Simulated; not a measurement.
# WS2: a test of stability by relaxation

This session takes WS2 and sets out to disturb the structure and relax it again.

The COD entry's cell or inner coordinates are ideal or old and differ from later refinements, so a difference from it is no clean test against experiment.

Method: DFT PBEsol, scalar-relativistic, plane waves, PAW.

2 further runs of the same task are left out: 2 set aside as unsound or not needed.

**1. The structure to begin with**

Symmetry: P6_3/mmc, No. 194, hexagonal system. The conventional cell has a = 3.146 Å, b = 3.146 Å, c = 12.692 Å, α = 90.00°, β = 90.00°, γ = 120.00°. W (site symmetry -6m2) has 6 S at 2.40 Å as nearest neighbours. S (site symmetry 3m) has 3 W at 2.40 Å as nearest neighbours.

Coordinates:

```cif
data_structure
_symmetry_space_group_name_H-M 'P6_3/mmc'
_symmetry_Int_Tables_number 194
_cell_length_a 3.1461
_cell_length_b 3.1461
_cell_length_c 12.6917
_cell_angle_alpha 90.000
_cell_angle_beta 90.000
_cell_angle_gamma 120.000
_cell_volume 108.79
loop_
_atom_site_label
_atom_site_type_symbol
_atom_site_symmetry_multiplicity
_atom_site_Wyckoff_symbol
_atom_site_fract_x
_atom_site_fract_y
_atom_site_fract_z
_atom_site_occupancy
W1 W 2 c 0.33333 0.66667 0.25000 1
S1 S 4 f 0.33333 0.66667 0.62649 1
```

This cell was relaxed beforehand with the same method: volume 18.13 Å³/atom, gap on the mesh 1.10 eV.

**2. The reference cell**

Reference values: F = -24058.1599 eV; pressure 0.00 GPa; largest force 0.000 eV/Å; gap on the mesh 1.10 eV. It was computed beforehand with the settings of the runs below.

**3. Breaking the symmetry**

All atoms moved at random, sigma 0.05 Å a component. Displacements in the unstrained cell, with the mean shift removed:

| atom | ux (Å) | uy (Å) | uz (Å) |
| --- | --- | --- | --- |
| W1 | -0.041 | 0.059 | 0.038 |
| W2 | 0.000 | -0.016 | -0.072 |
| S3 | -0.037 | 0.008 | 0.108 |
| S4 | 0.065 | -0.009 | -0.084 |
| S5 | 0.041 | -0.042 | 0.027 |
| S6 | -0.027 | 0.001 | -0.018 |

**4. The disturbed cell, one point**

Input file input.yaml:

```yaml
crystal:
  lattice:
    - [3.146131383, 0.0, 0.0]
    - [-1.5730656915, 2.7246297013, 0.0]
    - [0.0, 0.0, 12.6917301513]
  atoms:
    - { symbol: W, position: [0.3311287188, 0.6882696721, 0.2529960733] }
    - { symbol: W, position: [0.6636281746, 0.3273977036, 0.7443579058] }
    - { symbol: S, position: [0.3229812273, 0.6695256851, 0.6350365621] }
    - { symbol: S, position: [0.6856106052, 0.3301457166, 0.1198427851] }
    - { symbol: S, position: [0.338562981, 0.6511010896, 0.875644286] }
    - { symbol: S, position: [0.6580882931, 0.3335601329, 0.3721223876] }
basis:
  ecutwfc: 420
kpoints:
  mp_grid: { grid: [12, 12, 2] }
hamiltonian:
  xc: pbesol
scf:
  occupations: { method: gaussian, width: 0.05 }
output:
  forces: true
  stress: true
  eigenvalues: true
  write_density: true
  write_potential: true
  elf: true
  volumetric_format: npy
```

Started as:

```console
dft run input.yaml --threads 1 --pin off --max-ram 2560MiB --backend cpu --events-out ev --progress --plain --runs-dir out
```

Output:

```text
Warning: RAYON_NUM_THREADS=1 ignored (pool sized by the plan → 1); use --threads N
Engine: dft, aarch64-unknown-linux-gnu
Pseudopotentials: kind: paw
Pseudopotential: W, paw, valence charge 14, recommended cutoff 420 eV (normal), W.paw
Pseudopotential: S, paw, valence charge 6, recommended cutoff 420 eV (normal), S.paw
Functional definition: PBEsol
  exchange = pbesol_x
  correlation = pbesol_c
Crystal: 6 atoms, lattice volume = 108.794 Å³
Basis set: ecut = 420 eV, 2107 PW (Γ), exchange–correlation on 48×48×180 points (8 copies of the dense FFT grid, shifted against one another)
Bands: 32, of which v1, the nominal top of the filled ones, is band 26 counted from 1 (25 counted from 0)
Symmetry: 1 space group operations
Space group: P1 (ITA 1), of the structure as read, at distance tolerance 4.8e-5 Å
k-points: 148 of 288 (time reversal used)
Non-local potential: W, projectors of the file, l = 0: 3, l = 1: 2, l = 2: 2, l = 3: 1
Non-local potential: S, projectors of the file, l = 0: 2, l = 1: 2, l = 2: 2
PAW form: soft (Blöchl's): semilocal exchange-correlation on the pseudo side does not see the compensation charge
PAW frozen core: W, regenerated for the run's functional, and the local potential with it (the file was generated under x = pbe(κ = 0.804, μ = 0.2195149727645171), c = pbe(β = 0.06672455060314922))
PAW frozen core: S, regenerated for the run's functional, and the local potential with it (the file was generated under x = pbe(κ = 0.804, μ = 0.2195149727645171), c = pbe(β = 0.06672455060314922))
PAW one-centre angular grid: W, 590 points (default); XC on 64 Gauss nodes
PAW one-centre angular grid: S, 110 points (default); XC on 64 Gauss nodes
Initial density: superposition of atomic densities (neutral atoms: chi_scale 0, normalization atom), corrected by the library's trained network
Initial wavefunctions: pseudopotential atomic-orbital guess
Functional: x = pbesol(κ = 0.804, μ = 0.12345679012345678), c = pbesol(β = 0.046)
SCF iter   1: F=—  HF=-24057.548834 eV  |F-HF|=—  |Δ(HF+E_count)|=         —  Δρ=8.96e-3  dr2=2.54e-1  ethr=1.77e-3  ⟨swp⟩=6.3  Hψ=22264  notcnv=0
preconditioner: auto → Resta (q_TF=auto, 2.412 Å⁻¹)  ε∞=7.5  [insulator: Δε(μ)=0.704 eV  Ē_g=8.378 eV  σ=0.050 eV  W_gap=1.00  n_scr=26 (ndim 8)  ℏωp=21.4 eV  f_vac=0.030  D(μ)=0.00/eV (n_scr^D=0)  ε∞_Penn≈7.5]
SCF iter   2: F=—  HF=-24057.523433 eV  |F-HF|=—  |Δ(HF+E_count)|=   2.54e-2  Δρ=3.57e-3  dr2=1.28e-2  ethr=4.89e-4  ⟨swp⟩=2.1  Hψ=6666  notcnv=0  defer=206
SCF iter   3: F=—  HF=-24057.523874 eV  |F-HF|=—  |Δ(HF+E_count)|=   4.41e-4  Δρ=2.04e-3  dr2=2.66e-3  ethr=2.46e-5  ⟨swp⟩=2.1  Hψ=5826  notcnv=0  defer=206
SCF iter   4: F=—  HF=-24057.524694 eV  |F-HF|=—  |Δ(HF+E_count)|=   8.20e-4  Δρ=3.23e-4  dr2=1.66e-4  ethr=5.12e-6  ⟨swp⟩=2.0  Hψ=6602  notcnv=0  defer=206
SCF iter   5: F=—  HF=-24057.524706 eV  |F-HF|=—  |Δ(HF+E_count)|=   1.15e-5  Δρ=1.16e-4  dr2=4.24e-5  ethr=3.20e-7  ⟨swp⟩=2.0  Hψ=7126  notcnv=0  defer=206
SCF iter   6: F=—  HF=-24057.524711 eV  |F-HF|=—  |Δ(HF+E_count)|=   5.27e-6  Δρ=4.89e-5  dr2=5.83e-6  ethr=8.15e-8  ⟨swp⟩=2.0  Hψ=6607  notcnv=0  defer=206
SCF iter   7: F=—  HF=-24057.524712 eV  |F-HF|=—  |Δ(HF+E_count)|=   8.30e-7  Δρ=2.44e-5  dr2=1.34e-6  ethr=1.12e-8  ⟨swp⟩=2.0  Hψ=6719  notcnv=0  defer=206
SCF iter   8: F=—  HF=-24057.524712 eV  |F-HF|=—  |Δ(HF+E_count)|=   2.08e-7  Δρ=9.43e-6  dr2=3.07e-7  ethr=2.57e-9  ⟨swp⟩=2.0  Hψ=6832  notcnv=0  defer=206
SCF iter   9: F=-24057.524712 eV  HF=-24057.524712 eV  |F-HF|=3.13e-9  |Δ(HF+E_count)|=   6.94e-8  Δρ=2.76e-6  dr2=1.64e-8  ethr=1.92e-10  ⟨swp⟩=15.7  Hψ=36780  notcnv=0
SCF 1 converged in 9 iterations: F = -24057.524712 eV  dr2 = 1.64e-8
SCF converged after 9 iterations
Free energy (F): -24057.524712 eV
Harris-Foulkes:  -24057.524712 eV  (|F-HF|=3.13e-9)
Internal energy: -24057.524712 eV  (E = F + TS)
E sigma→0 (E₀):  -24057.524712 eV
Fermi energy:    11.715519 eV
--- Per-component energies (eV) ---
  E_band       = -398.114162
  E_kinetic    = 1335.974494
  E_local      = -3792.541529  (includes V_loc(G=0)·N_el)
  E_nonlocal   = 121.040353
  E_hartree    = 1521.611539
  E_xc         = -917.998679
  E_vxc        = -830.738120  (∫ρ·V_xc dr)
  E_paw        = -19209.286433  (= ΣΔE_a)
  E_vpaw       = -275.069589  (= ΣTr[D̂ρ^β])
  E_aug_tail   = -0.000120  (compensation charges beyond the density's cutoff)
  E_ewald      = -3117.015718
  E_core_change = 0.691382  (= ΣΔE_core)
  E_smearing   = -0.000000  (= −TS)
  E_closure    = 0.000000  (closes the sum)
  Σ components = -24057.524712   (vs F -24057.524712, Δ=0.00e0)
--- Forces (eV/Å), atoms counted from 1 ---
  atom   1  W      1.00971062    -1.25686566    -2.63532219
  atom   2  W     -0.21172110     0.15342066     4.96096472
  atom   3  S      0.55004836    -0.36334078    -3.73621750
  atom   4  S     -0.78771009     0.50494502     1.72252766
  atom   5  S     -0.33937885     0.21773780    -1.23430192
  atom   6  S     -0.22095018     0.74410385     0.92241936
  max |Σ_I F_I| component: 7.01e-5 eV/Å
--- Stress (GPa, compression-positive) ---
        1.418186       0.764365      -0.494151
        0.764365       3.158888       1.635994
       -0.494151       1.635994       2.345754
  P = ⅓ Tr σ = 2.3076 GPa (23.076 kbar)
--- Band table (eV; the first three rows and the last of 148) ---
  k-point 0: bands = ["-63.2440", "-63.2396", "-27.5902", "-27.5491", "-27.4141", "-27.4001", "-27.3483", "-27.3315", "-4.5629", "-4.1502", "-2.7682", "-2.4319", "3.6338", "4.4608", "7.0901", "7.1166", "7.4016", "7.7759", "7.8990", "8.9651", "8.9807", "9.0202", "9.3622", "9.7142", "10.1944", "11.3848", "12.9819", "13.0898", "13.2587", "13.4042", "13.9719", "14.1467"]
  k-point 1: bands = ["-63.2440", "-63.2396", "-27.5902", "-27.5492", "-27.4141", "-27.4001", "-27.3483", "-27.3315", "-4.5536", "-4.1700", "-2.6749", "-2.5190", "3.8914", "4.1176", "7.0902", "7.1295", "7.7202", "7.8657", "7.9071", "8.7046", "8.9773", "8.9927", "9.0165", "9.7001", "10.5879", "11.3059", "12.9799", "13.0914", "13.2616", "13.4044", "13.9770", "14.1519"]
  k-point 2: bands = ["-63.2426", "-63.2382", "-27.5854", "-27.5445", "-27.4395", "-27.4084", "-27.3736", "-27.3382", "-4.4411", "-4.0296", "-2.7193", "-2.3918", "3.7763", "4.6057", "6.7545", "7.1835", "7.2778", "7.6231", "7.9081", "8.5071", "8.8384", "8.9514", "9.4104", "9.6881", "10.1968", "11.1730", "12.9111", "13.0432", "13.2292", "13.3287", "13.9483", "14.0445"]
  k-point 147: bands = ["-63.2234", "-63.2198", "-27.7962", "-27.7028", "-27.5150", "-27.5067", "-27.4811", "-27.4351", "-2.4547", "-2.0856", "-1.7417", "-1.5136", "3.7097", "4.1307", "5.2008", "5.2661", "5.9443", "6.1399", "6.7451", "7.1543", "8.3355", "8.5145", "9.3586", "9.5224", "9.7568", "9.8734", "13.4392", "13.6862", "13.7812", "13.8787", "14.2832", "14.7496"]
```

Run time: 64 s. Hardware: 1 thread of Arm Neoverse V2, shared host; peak memory 0.59 GiB.

Density in a lattice plane of the grid's cell (edges 3.15 and 12.69 Å, at 0.327 of the third edge), which holds W and S.

Values in e/Å³, 12 rows by 6 columns:
```
0.26 0.41 0.29 0.12 0.07 0.11
0.42 0.51 0.46 0.39 0.42 0.36
0.52 0.27 0.64 4.56 4.13 4.27
0.51 0.54 0.48 0.52 0.77 0.53
0.20 0.27 0.19 0.09 0.07 0.10
0.03 0.02 0.03 0.05 0.06 0.04
0.21 0.09 0.28 0.92 1.17 0.82
0.41 0.24 0.49 1.08 1.03 1.01
0.46 0.74 0.44 0.26 0.24 0.28
0.43 0.21 0.35 0.85 1.03 0.98
0.33 0.10 0.25 0.91 1.11 1.02
0.04 0.04 0.04 0.06 0.08 0.06
```
Columns run along the first of these edges and rows up along the second, over one cell in 6 and 12 even steps from the bottom left corner. Atoms in the plane (fractional): W at (0.66, 0.74), S at (0.69, 0.12), S at (0.66, 0.37).

ELF in the same plane.

Ten even steps from ' ' (0.02) to '@' (0.94):
```
==##==      
##%%##--  ::
######--..--
::++--==**==
::--::##  ##
--++::++##++
####**--::--
**##**::..::
--++::      
      ..::  
--  ==@@@@@@
**..##%%++%%
**..####..##
::..--******
::--::......
::..::++****
##..**%%--##
%%..**%%--##
++  ==@@@@@@
      ..--..
```
Columns run along the first of these edges and rows up along the second, over one cell in 6 and 20 even steps from the bottom left corner. Atoms in the plane (fractional): W at (0.66, 0.74), S at (0.69, 0.12), S at (0.66, 0.37).

Both are smooth fields of the valence electrons: close to the nuclei they are not physical.

Maxima of ELF outside the ion cores: 0.96 beside S, off the lines to its neighbours, 0.9 Å from S; 0.87 in the shell around S, 0.8 Å from S; 0.87 on the S–W line, 0.8 Å from S.

(Part 1 of 2 ends here.)
